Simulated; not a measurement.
# C2H7AlOSi: inputs that go wrong

3 inputs were typed for C2H7AlOSi. Each is run as it stands; the log then has to tell whether the result can be used.

Program: an electronic-structure code, Gaussian basis. Level of theory: the settings change from run to run. These are calculated values, not measurements.

### Step 1. The relaxed structure

An earlier PBE0-D4 in a triple-zeta def2 set relaxation fixed the geometry.

SMILES `[CH3][Al]1[O][CH]1[SiH3]`, 12 atoms, charge 0, spin multiplicity 1.

Atoms are counted from 1 here; the program's logs count them from 0.

Bond lengths: C1–Al2 1.931 Å, C1–H6 1.093 Å, C1–H7 1.091 Å, C1–H8 1.093 Å, Al2–O3 1.707 Å, Al2–C4 1.887 Å, O3–C4 1.510 Å, C4–Si5 1.856 Å, C4–H9 1.093 Å, Si5–H10 1.493 Å, Si5–H11 1.491 Å, Si5–H12 1.491 Å. Angles: Al2–C1–H6 110.0°, Al2–C1–H7 112.0°, Al2–C1–H8 110.3°, H6–C1–H7 108.3°, H6–C1–H8 107.7°, H7–C1–H8 108.4°, C1–Al2–O3 141.0°, C1–Al2–C4 169.7°, O3–Al2–C4 49.4°, Al2–O3–C4 71.6°, Al2–C4–O3 59.1°, Al2–C4–Si5 122.4°, Al2–C4–H9 120.1°, O3–C4–Si5 113.5°, O3–C4–H9 111.7°, Si5–C4–H9 115.1°, C4–Si5–H10 109.2°, C4–Si5–H11 109.5° and more.

Coordinates:

```xyz
12
charge 0, multiplicity 1
C    -2.5876   -0.7846    0.1555
Al   -0.7600   -0.2585    0.4892
O     0.6956   -0.8641    1.1423
C     0.9349    0.5504    0.6725
Si    2.1374    0.6681   -0.7364
H    -2.6136   -1.6261   -0.5419
H    -3.1765    0.0305   -0.2683
H    -3.0640   -1.1089    1.0843
H     1.1326    1.2262    1.5083
H     1.6545   -0.1816   -1.8651
H     2.2081    2.0783   -1.2144
H     3.5154    0.2150   -0.3922
```

### Step 2. Attempt 1

in.yaml

```yaml
crystal:
  periodic: [false, false, false]
  atoms:
    - {symbol: C, position_ang: [-2.734751, -0.872401, 0.248859]}
    - {symbol: Al, position_ang: [-0.749540, -0.230967, 0.579919]}
    - {symbol: O, position_ang: [0.693670, -0.906444, 1.118090]}
    - {symbol: C, position_ang: [1.091523, 0.685354, 0.606697]}
    - {symbol: Si, position_ang: [2.207435, 0.767395, -0.605966]}
    - {symbol: H, position_ang: [-2.545830, -1.693234, -0.453122]}
    - {symbol: H, position_ang: [-3.259871, 0.060169, -0.224567]}
    - {symbol: H, position_ang: [-2.986729, -1.076835, 1.056285]}
    - {symbol: H, position_ang: [1.178908, 1.284248, 1.529814]}
    - {symbol: H, position_ang: [1.596438, -0.126747, -1.804072]}
    - {symbol: H, position_ang: [2.037071, 2.067479, -1.189891]}
    - {symbol: H, position_ang: [3.539809, 0.235475, -0.321748]}
basis:
  gaussian: {orbitals: STO-3G}
hamiltonian: {xc: {name: HF}}
correlation: {method: mp2, frozen_orbitals: {C: 0}}
output: {forces: true}
```

Run with:

```
> dft run in.yaml --threads 4 --pin off --events-out ev --progress --plain --max-ram 10444MiB
```

Log:

```text
Functional definition: HF
  name "HF"
  cite "Fock, Z. Phys. 61, 126 (1930) doi:10.1007/BF01340294"
  parent pbe
  exchange = exact_x
  correlation = 0
Error: "frozen_orbitals" has no count for Al
```

Wall time 0.05 s (4 threads of Arm Neoverse V1, shared host).

Diagnosis: The program refused the input. Frozen orbitals are typed for one element alone, and the program wants a count for each. Its coordinates are also moved off the relaxed structure (shortest distance 0.87 Å, against 1.09 Å), and have to be restored too. To mend it, leave frozen_orbitals out, or give every element a count that its core really has.

### Step 3. Attempt 2

in.yaml

```yaml
crystal:
  periodic: [false, false, false]
  atoms:
    - {symbol: C, position_ang: [-2.587587, -0.784570, 0.155528]}
    - {symbol: Al, position_ang: [-0.760037, -0.258511, 0.489196]}
    - {symbol: O, position_ang: [0.695583, -0.864108, 1.142338]}
    - {symbol: C, position_ang: [0.934906, 0.550386, 0.672479]}
    - {symbol: Si, position_ang: [2.137412, 0.668100, -0.736377]}
    - {symbol: H, position_ang: [-2.613569, -1.626079, -0.541878]}
    - {symbol: H, position_ang: [-3.176528, 0.030484, -0.268255]}
    - {symbol: H, position_ang: [-3.063951, -1.108874, 1.084317]}
    - {symbol: H, position_ang: [1.132643, 1.226247, 1.508257]}
    - {symbol: H, position_ang: [1.654511, -0.181572, -1.865103]}
    - {symbol: H, position_ang: [2.208095, 2.078273, -1.214408]}
    - {symbol: H, position_ang: [3.515422, 0.215024, -0.392193]}
basis:
  gaussian: {orbitals: def2-mTZVPP}
total_charge: -1
magnetization: {spin_polarized: true, initial_magnetization: 2}
hamiltonian: {xc: {name: r2SCAN0}}
accuracy: high
```

Same command.

Log:

```text
Error: a molecule whose nuclei and cores have a total charge of 54 cannot have a net charge of -1 together with 2 unpaired electrons
```

It took 0.05 s on 4 threads of Arm Neoverse V1, shared host.

What is wrong: Refused before any calculation. The number of unpaired electrons doesn't fit the electron count. Cure: make charge and initial_magnetization agree: an even electron count takes an even number of unpaired electrons.

### Step 4. Attempt 3

in.yaml

```yaml
crystal:
  periodic: [false, false, false]
  atoms:
    - {symbol: C, position_ang: [-4.889834, -1.482623, 0.293906]}
    - {symbol: Al, position_ang: [-1.436263, -0.488515, 0.924447]}
    - {symbol: O, position_ang: [1.314461, -1.632928, 2.158706]}
    - {symbol: C, position_ang: [1.766716, 1.040080, 1.270802]}
    - {symbol: Si, position_ang: [4.039125, 1.262527, -1.391552]}
    - {symbol: H, position_ang: [-4.938931, -3.072846, -1.024002]}
    - {symbol: H, position_ang: [-6.002771, 0.057605, -0.506929]}
    - {symbol: H, position_ang: [-5.790030, -2.095468, 2.049064]}
    - {symbol: H, position_ang: [2.140386, 2.317272, 2.850193]}
    - {symbol: H, position_ang: [3.126575, -0.343121, -3.524535]}
    - {symbol: H, position_ang: [4.172697, 3.927368, -2.294900]}
    - {symbol: H, position_ang: [6.643187, 0.406338, -0.741138]}
basis:
  gaussian: {orbitals: "6-31G*"}
hamiltonian: {xc: {name: r2SCANh}, dispersion: d4}
output: {forces: true}
```

The command is unchanged.

Log:

```text
Functional definition: r2SCANh
  name "r2SCANh"
  cite "Bursch, Neugebauer, Ehlert & Grimme, J. Chem. Phys. 156, 134105 (2022) doi:10.1063/5.0086040"
  cite "Furness, Kaplan, Ning, Perdew & Sun, J. Phys. Chem. Lett. 11, 8208 (2020) doi:10.1021/acs.jpclett.0c02405"
  cite "Furness, Kaplan, Ning, Perdew & Sun, J. Phys. Chem. Lett. 11, 9248 (2020) doi:10.1021/acs.jpclett.0c03077"
  parent r2scan
  parameter a = 0.1
  parameter k0 = 0.174
  parameter k1 = 0.065
  parameter a1 = 4.9479
  exchange = (1 - a)*r2scan_x(k0 = k0, k1 = k1, a1 = a1) + a*exact_x
  correlation = r2scan_c
972 factors; integrals over basis functions are off by at most 3.2e-4 eV
mean field evaluation 1: about -18628.9983 eV, gradient 9.0e1 eV
mean field evaluation 2: about -17909.5348 eV, gradient 2.0e2 eV
mean field evaluation 4: about -18446.0808 eV, gradient 1.5e2 eV
mean field evaluation 8: about -18662.8252 eV, gradient 6.3e0 eV
mean field evaluation 16: about -18663.1052 eV, gradient 6.6e-2 eV
mean field evaluation 32: about -18634.3555 eV, gradient 9.6e1 eV
mean field evaluation 64: about -18661.8476 eV, gradient 1.6e1 eV
mean field evaluation 96: about -18659.4605 eV, gradient 1.1e1 eV
mean field evaluation 128: about -18663.0481 eV, gradient 5.0e-2 eV
mean field evaluation 160: about -18656.3501 eV, gradient 3.0e1 eV
mean field evaluation 192: about -18663.0739 eV, gradient 1.4e0 eV
mean field evaluation 224: about -18661.2024 eV, gradient 1.6e1 eV
mean field evaluation 256: about -18661.0064 eV, gradient 1.1e1 eV
mean field -18663.11430962 eV, -685.8568005654 hartree, gradient 4.1e-6 eV, S^2 0.000000; 20 other end points of the search recorded, 0 dependent functions left out
the calculation of the forces begins
reference -18663.11432661 eV, -685.8568011897 hartree; 27, 27 occupied and 70, 70 virtual orbitals, 972 factors
Total energy: -18663.18991662 eV, -685.8595790712 hartree
Atom 0 at    -4.889834    -1.482623     0.293906 Å, force    -2.256652    -0.721667    -0.440487 eV/Å
Atom 1 at    -1.436263    -0.488515     0.924447 Å, force     0.743408    -0.583772     0.438079 eV/Å
Atom 2 at     1.314461    -1.632928     2.158706 Å, force    -0.778422     2.179279    -0.948242 eV/Å
Atom 3 at     1.766716     1.040080     1.270802 Å, force     0.493719     0.379449     2.161475 eV/Å
Atom 4 at     4.039125     1.262527    -1.391552 Å, force     0.707961     0.070380    -0.881578 eV/Å
Atom 5 at    -4.938931    -3.072846    -1.024002 Å, force    -0.018744     2.286046     1.892092 eV/Å
Atom 6 at    -6.002771     0.057605    -0.506929 Å, force     1.530875    -2.287463     1.157226 eV/Å
Atom 7 at    -5.790030    -2.095468     2.049064 Å, force     1.221426     0.869664    -2.546599 eV/Å
Atom 8 at     2.140386     2.317272     2.850193 Å, force    -0.472412    -2.072795    -2.337558 eV/Å
Atom 9 at     3.126575    -0.343121    -3.524535 Å, force     0.561438     1.022959     1.351691 eV/Å
Atom 10 at     4.172697     3.927368    -2.294900 Å, force    -0.091429    -1.687000     0.567581 eV/Å
Atom 11 at     6.643187     0.406338    -0.741138 Å, force    -1.641167     0.544920    -0.413680 eV/Å
Dipole moment:    -0.617694     0.426030     0.052322 e Å
```

It took 22 s on 4 threads of Arm Neoverse V1, shared host.

**Diagnosis.** It ended without an error, which proves nothing about the input. The coordinates are in bohr but typed as ångström. The shortest distance is 2.06 Å (C1–H7), against 1.09 Å in the relaxed molecule. Its energy is no property of the relaxed molecule. Cure: take the coordinates from the file in ångström.

### Step 5. How the tries ended

| attempt | level | ended | cause | time |
| --- | --- | --- | --- | --- |
| 1 | MP2/STO-3G | refused | frozen orbitals are typed for one element alone, and the program wants a count for each | 0.05 s |
| 2 | r2SCAN0/def2-mTZVPP | refused | the number of unpaired electrons doesn't fit the electron count | 0.05 s |
| 3 | r2SCANh/6-31G* | converged | the coordinates are in bohr but typed as ångström | 22 s |

**Reading.** 2 refused, 1 converged. A refusal costs next to no computing time. The dangerous case is the input that converges on a wrong geometry, charge, spin, basis or grid: often only a look at the input shows it.
